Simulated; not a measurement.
# C3H4Se: one molecule under many settings, part 2 of 2

Gaussian basis; the settings change from run to run. Earlier steps stand in the parts before.

## (7) B3LYP/def2-mTZVP

Set apart from the defaults: density fitting with def2-universal-jkfit.

Contents of in.yaml:

```yaml
crystal:
  periodic: [false, false, false]
  atoms:
    - {symbol: C, position_ang: [-0.530110, 1.663458, -0.353222]}
    - {symbol: C, position_ang: [-0.048672, 0.524008, 0.045873]}
    - {symbol: C, position_ang: [0.439435, -0.615118, 0.430846]}
    - {symbol: Se, position_ang: [0.623813, -2.086327, -0.774461]}
    - {symbol: H, position_ang: [-1.581653, 1.902722, -0.228810]}
    - {symbol: H, position_ang: [0.103531, 2.410615, -0.820892]}
    - {symbol: H, position_ang: [0.842231, -0.753338, 1.427766]}
    - {symbol: H, position_ang: [0.243627, -3.103021, 0.217198]}
basis:
  gaussian: {orbitals: def2-mTZVP, fitting: {mean_field: def2-universal-jkfit}}
hamiltonian: {xc: {name: B3LYP}}
```

On the command line:

```console
> dft run in.yaml --threads 2 --pin off --events-out ev --progress --plain --max-ram 4352MiB
```

What it wrote, cut to the lines that bear on the results:

```text
Functional definition: B3LYP
  name "B3LYP"
  cite "Stephens, Devlin, Chabalowski & Frisch, J. Phys. Chem. 98, 11623 (1994) doi:10.1021/j100096a001"
  cite "Becke, Phys. Rev. A 38, 3098 (1988) doi:10.1103/PhysRevA.38.3098"
  cite "Lee, Yang & Parr, Phys. Rev. B 37, 785 (1988) doi:10.1103/PhysRevB.37.785"
  cite "Vosko, Wilk & Nusair, Can. J. Phys. 58, 1200 (1980) doi:10.1139/p80-159"
[...]
563 factors; integrals over basis functions are off by at most 5.2e-1 eV
[...]
mean field -68525.74734176 eV, -2518.2747663900 hartree, gradient 2.8e-5 eV, S^2 0.000000; 0 other end points of the search recorded, 0 dependent functions left out
reference -68525.74760205 eV, -2518.2747759554 hartree; 28, 28 occupied and 77, 77 virtual orbitals, 563 factors
Total energy: -68525.74760205 eV, -2518.2747759554 hartree
```

Run time: 1.3 s. Hardware: 2 threads of Arm Neoverse V1, shared host.

## (8) CCSD(T)/def2-SVP

Options: multiplicity 3.

Changes to in.yaml since step 7:

```diff
@@ -12,3 +12,5 @@
 basis:
-  gaussian: {orbitals: def2-mTZVP, fitting: {mean_field: def2-universal-jkfit}}
-hamiltonian: {xc: {name: B3LYP}}
+  gaussian: {orbitals: def2-SVP}
+magnetization: {spin_polarized: true, initial_magnetization: 2}
+hamiltonian: {xc: {name: HF}}
+correlation: {method: ccsd_t}
```

Same command.

What it wrote, cut to the lines that bear on the results:

```text
Functional definition: HF
  name "HF"
  cite "Fock, Z. Phys. 61, 126 (1930) doi:10.1007/BF01340294"
  parent pbe
[...]
949 factors; integrals over basis functions are off by at most 1.3e-3 eV
[...]
mean field -68441.60788357 eV, -2515.1826983333 hartree, gradient 2.1e-6 eV, S^2 2.178862; 13 other end points of the search recorded, 0 dependent functions left out
determinant -68441.60788357 eV, -2515.1826983333 hartree, with singles and doubles -68458.52999328 eV, -2515.8045743948 hartree
determinant -68441.54107149 eV, -2515.1802430345 hartree, with singles and doubles -68458.58798063 eV, -2515.8067053904 hartree
determinant -68441.03192708 eV, -2515.1615323225 hartree, with singles and doubles -68458.29427215 eV, -2515.7959118032 hartree
determinant -68440.82911004 eV, -2515.1540789338 hartree, with singles and doubles -68458.39113835 eV, -2515.7994715703 hartree
[...]
determinant -68441.54107149 eV, -2515.1802430345 hartree, with singles and doubles -68458.60435834 eV, -2515.8073072604 hartree
determinant -68441.03192708 eV, -2515.1615323225 hartree, with singles and doubles -68458.46378769 eV, -2515.8021413844 hartree
determinant -68440.82911004 eV, -2515.1540789338 hartree, with singles and doubles -68458.44237902 eV, -2515.8013546302 hartree
determinant -68440.73546368 eV, -2515.1506374937 hartree, with singles and doubles -68458.47393689 eV, -2515.8025143605 hartree
12 core orbitals not correlated: weight in the atoms' cores, before any rotation towards them, 1.000 or more for the frozen orbitals, at most 0.000 for the correlated occupied ones
reference -68440.73546368 eV, -2515.1506374937 hartree; 17, 15 occupied and 65, 67 virtual orbitals, 949 factors
second order -16.72947386 eV of doubles, -0.00000000 eV of singles
cycle   1  -17.73847442 eV  change   -1.2e-6 eV  update   2.7e-6
perturbative correction -0.75034180 eV, -0.0275745526 hartree
Total energy: -68459.22427990 eV, -2515.8300889576 hartree
```

Wall time 4.6 min (2 threads of Arm Neoverse V1, shared host); peak memory 0.84 GiB.

⟨S²⟩ 2.085, T1 0.028.

## (9) PBE0/cc-pVTZ-DK

This run has atoms shaken by 0.03 Å, D3(BJ) dispersion.

Contents of in.yaml:

```yaml
crystal:
  periodic: [false, false, false]
  atoms:
    - {symbol: C, position_ang: [-0.471689, 1.686473, -0.344913]}
    - {symbol: C, position_ang: [-0.038184, 0.505642, 0.047324]}
    - {symbol: C, position_ang: [0.452785, -0.591023, 0.468427]}
    - {symbol: Se, position_ang: [0.641637, -2.086424, -0.752342]}
    - {symbol: H, position_ang: [-1.580877, 1.861575, -0.242042]}
    - {symbol: H, position_ang: [0.093462, 2.409257, -0.812010]}
    - {symbol: H, position_ang: [0.864448, -0.764494, 1.425965]}
    - {symbol: H, position_ang: [0.240536, -3.099430, 0.255058]}
basis:
  gaussian: {orbitals: cc-pVTZ-DK}
hamiltonian: {xc: {name: PBE0}, dispersion: d3bj}
```

The command is unchanged.

What it wrote:

```text
Functional definition: PBE0
  name "PBE0"
  cite "Adamo & Barone, J. Chem. Phys. 110, 6158 (1999) doi:10.1063/1.478522"
  cite "Perdew, Burke & Ernzerhof, Phys. Rev. Lett. 77, 3865 (1996) doi:10.1103/PhysRevLett.77.3865"
  parent pbe
  parameter a = 0.25
  parameter kappa = 0.804
  parameter beta = 0.06672455060314922
  exchange = (1 - a)*pbe_x(kappa = kappa, mu = beta*pi^2/3) + a*exact_x
  correlation = pbe_c(beta = beta)
1182 factors; their error is unknown
mean field evaluation 1: about -69278.6347 eV, gradient 5.2e1 eV
mean field evaluation 2: about -69274.5765 eV, gradient 6.2e1 eV
mean field evaluation 4: about -69285.1992 eV, gradient 5.5e0 eV
mean field evaluation 8: about -69285.2653 eV, gradient 9.3e-2 eV
mean field evaluation 16: about -69285.5866 eV, gradient 4.3e-5 eV
mean field -69285.58662827 eV, -2546.1983451317 hartree, gradient 4.3e-5 eV, S^2 0.000000; 0 other end points of the search recorded, 0 dependent functions left out
reference -69285.58665467 eV, -2546.1983461016 hartree; 28, 28 occupied and 161, 161 virtual orbitals, 1182 factors
Total energy: -69285.72972947 eV, -2546.2036040035 hartree
Relativity: scalar
```

Run time: 2.9 s. Hardware: 2 threads of Arm Neoverse V1, shared host; peak memory 0.32 GiB.

## (10) PBEsol/aug-pcseg-2

Set apart from the defaults: D3(BJ) with three-body dispersion, the search for lower states set to light.

Contents of in.yaml:

```yaml
crystal:
  periodic: [false, false, false]
  atoms:
    - {symbol: C, position_ang: [-0.530110, 1.663458, -0.353222]}
    - {symbol: C, position_ang: [-0.048672, 0.524008, 0.045873]}
    - {symbol: C, position_ang: [0.439435, -0.615118, 0.430846]}
    - {symbol: Se, position_ang: [0.623813, -2.086327, -0.774461]}
    - {symbol: H, position_ang: [-1.581653, 1.902722, -0.228810]}
    - {symbol: H, position_ang: [0.103531, 2.410615, -0.820892]}
    - {symbol: H, position_ang: [0.842231, -0.753338, 1.427766]}
    - {symbol: H, position_ang: [0.243627, -3.103021, 0.217198]}
basis:
  gaussian: {orbitals: aug-pcseg-2}
hamiltonian: {xc: {name: PBEsol}, dispersion: d3bjatm}
scf: {lower_state_search: light}
output: {forces: true}
```

Same command.

What it wrote, cut to the lines that bear on the results:

```text
Functional definition: PBEsol
  name "PBEsol"
  cite "Perdew et al., Phys. Rev. Lett. 100, 136406 (2008) doi:10.1103/PhysRevLett.100.136406"
  cite "Perdew, Burke & Ernzerhof, Phys. Rev. Lett. 77, 3865 (1996) doi:10.1103/PhysRevLett.77.3865"
  parent pbesol
[...]
1287 factors; their error is unknown
[...]
mean field -68454.86673161 eV, -2515.6699520114 hartree, gradient 2.3e-5 eV, S^2 0.000000; 0 other end points of the search recorded, 0 dependent functions left out
[...]
reference -68454.86680072 eV, -2515.6699545514 hartree; 28, 28 occupied and 261, 261 virtual orbitals, 1287 factors
Total energy: -68454.93328115 eV, -2515.6723976619 hartree
Atom 0 at    -0.530110     1.663458    -0.353222 Å, force    -0.021787     0.064783    -0.019055 eV/Å
Atom 1 at    -0.048672     0.524008     0.045873 Å, force    -0.006412     0.017368    -0.034164 eV/Å
Atom 2 at     0.439435    -0.615118     0.430846 Å, force     0.020294    -0.259562    -0.065973 eV/Å
Atom 3 at     0.623813    -2.086327    -0.774461 Å, force     0.083580     0.090427    -0.272672 eV/Å
Atom 4 at    -1.581653     1.902722    -0.228810 Å, force    -0.336160     0.098265     0.036749 eV/Å
Atom 5 at     0.103531     2.410615    -0.820892 Å, force     0.185568     0.252863    -0.157986 eV/Å
Atom 6 at     0.842231    -0.753338     1.427766 Å, force     0.134269    -0.082355     0.320103 eV/Å
Atom 7 at     0.243627    -3.103021     0.217198 Å, force    -0.059350    -0.181787     0.192998 eV/Å
Dipole moment:    -0.056309     0.094376     0.156544 e Å
```

Wall time 7 s (2 threads of Arm Neoverse V1, shared host); peak memory 0.32 GiB.

Largest force 0.357 eV/Å, dipole 0.92 D.

## (11) The runs in one table

```tsv
level	charge	multiplicity	geometry	functions	energy (eV)	time
r2SCAN/def2-mTZVPP	0	1	relaxed	113	-68520.124	3.9 s
RPBE/def2-TZVPP	0	1	shaken	197	-68515.920	3 s
MP2/def2-mTZVPP	0	1	relaxed	113	-68473.766	1.4 s
BHLYP/def2-TZVPD	0	1	shaken	204	-68521.793	7 s
RPBE/ANO-RCC-VTZP	0	1	scaled	189	-69294.560	7 s
B3LYP/def2-mTZVP	0	1	relaxed	105	-68525.748	1.3 s
CCSD(T)/def2-SVP	0	3	relaxed	94	-68459.224	4.6 min
PBE0/cc-pVTZ-DK	0	1	shaken	189	-69285.730	2.9 s
PBEsol/aug-pcseg-2	0	1	relaxed	289	-68454.933	7 s
```

## (12) Results

This closing draws on all 2 parts.

| quantity | value |
| --- | --- |
| runs | 9 |
| quickest | B3LYP/def2-mTZVP, 1.3 s |
| slowest | CCSD(T)/def2-SVP, 4.6 min |
| spread of total energies, same state and geometry | 70.8 eV |
| dipole, same state and geometry | 0.92 to 1.00 D |

In words: Run time spans a factor of 213, from B3LYP/def2-mTZVP to CCSD(T)/def2-SVP. The jobs differ in tasks and options as well as level. At the PBE0-D4/def2-TZVP geometry and in the same state, runs without warnings or point charges leave forces up to 0.36 eV/Å (PBEsol/aug-pcseg-2), against 25.4 eV/Å where the atoms were moved.
